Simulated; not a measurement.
# Pd4S: a trial structure relaxed

Where does Pd4S go from the start given, structure listed in a database for this formula (P-42_1c, No. 114)?

Program: an electronic-structure code. Level of theory: DFT PBE, scalar-relativistic, plane waves, PAW. These are calculated values, not measurements.

1 further run of the same task is left out (set aside as unsound or not needed).

**1. The starting structure**

Symmetry: P-42_1c, No. 114, tetragonal system. Conventional cell: a = 5.155 Å, b = 5.155 Å, c = 5.628 Å, α = 90.00°, β = 90.00°, γ = 90.00°. Pd (site symmetry 1) is surrounded by 2 S at 2.35 to 2.49 Å. Around S (site symmetry -4) lie 8 Pd at 2.35 to 2.49 Å.

Structure file:

```xyz
10
Lattice="5.1546 0.0000 0.0000 0.0000 5.1546 0.0000 0.0000 0.0000 5.6281" Properties=species:S:1:pos:R:3 pbc="T T T"
Pd    3.9594    1.8163    4.7398
Pd    4.3936    1.3821    1.9258
Pd    0.7610    3.7725    1.9258
Pd    3.3383    3.9594    0.8883
Pd    1.3821    0.7610    3.7023
Pd    3.7725    4.3936    3.7023
Pd    1.1952    3.3383    4.7398
Pd    1.8163    1.1952    0.8883
S     2.5773    2.5773    2.8141
S     0.0000    0.0000    0.0000
```

**2. A first look at the start**

Contents of input.yaml:

```yaml
crystal:
  lattice:
    - [5.15464127, 0.0, 0.0]
    - [0.0, 5.15464127, 0.0]
    - [0.0, 0.0, 5.62810205]
  atoms:
    - { symbol: Pd, position: [0.76813266, 0.35236268, 0.84217422] }
    - { symbol: Pd, position: [0.85236268, 0.26813266, 0.34217422] }
    - { symbol: Pd, position: [0.14763732, 0.73186734, 0.34217422] }
    - { symbol: Pd, position: [0.64763732, 0.76813266, 0.15782578] }
    - { symbol: Pd, position: [0.26813266, 0.14763732, 0.65782578] }
    - { symbol: Pd, position: [0.73186734, 0.85236268, 0.65782578] }
    - { symbol: Pd, position: [0.23186734, 0.64763732, 0.84217422] }
    - { symbol: Pd, position: [0.35236268, 0.23186734, 0.15782578] }
    - { symbol: S, position: [0.5, 0.5, 0.5] }
    - { symbol: S, position: [0.0, 0.0, 0.0] }
basis:
  ecutwfc: 420
kpoints:
  mp_grid: { grid: [4, 4, 4] }
hamiltonian:
  xc: pbe
scf:
  occupations: { method: gaussian, width: 0.1 }
  lower_state_search: "off"
output:
  forces: true
  stress: true
  eigenvalues: true
```

Command:

```sh
> dft run input.yaml --threads 1 --pin off --max-ram 2560MiB --backend cpu --events-out ev --progress --plain --runs-dir out
```

The log of the run, shortened:

```text
Warning: RAYON_NUM_THREADS=1 ignored (pool sized by the plan → 1); use --threads N
[...]
Pseudopotentials: kind: paw
Pseudopotential: Pd, paw, valence charge 18, recommended cutoff 420 eV (normal), Pd.paw
Pseudopotential: S, paw, valence charge 6, recommended cutoff 420 eV (normal), S.paw
Functional definition: PBE
[...]
Crystal: 10 atoms, lattice volume = 149.541 Å³
Basis set: ecut = 420 eV, 2955 PW (Γ), exchange–correlation on 72×72×80 points (8 copies of the dense FFT grid, shifted against one another)
Bands: 94, of which v1, the nominal top of the filled ones, is band 78 counted from 1 (77 counted from 0)
Symmetry: 8 space group operations
Space group: P-421c (ITA 114), of the structure as read, at distance tolerance 5.3e-5 Å
[...]
Entropy (-TS):   -0.018748 eV (-1.875 meV/atom)
Fermi energy:    17.880396 eV
[...]
--- Forces (eV/Å), atoms counted from 1 ---
  atom   1  Pd    -0.02286491     0.01436120     0.01819268
  atom   2  Pd     0.01436120    -0.02286491     0.01819268
  atom   3  Pd    -0.01436120     0.02286491     0.01819268
  atom   4  Pd    -0.01436120    -0.02286491    -0.01819268
  atom   5  Pd    -0.02286491    -0.01436120    -0.01819268
  atom   6  Pd     0.02286491     0.01436120    -0.01819268
  atom   7  Pd     0.02286491    -0.01436120     0.01819268
  atom   8  Pd     0.01436120     0.02286491    -0.01819268
[...]
--- Stress (GPa, compression-positive) ---
        2.423177       0.000000       0.000000
        0.000000       2.423177      -0.000000
        0.000000      -0.000000       2.436994
  P = ⅓ Tr σ = 2.4278 GPa (24.278 kbar)
--- Band table (eV; the first three rows and the last of 18) ---
[...]
```

It took 8.9 s on 1 thread of Intel Xeon 6975P-C (Granite Rapids), shared host; peak memory 0.51 GiB.

Read-out: pressure 2.4 GPa, largest force 0.03 eV/Å, gap on this mesh none (metal). By this gap the next run takes a mesh of 8×8×8.

(Part 1 of 3 ends here.)
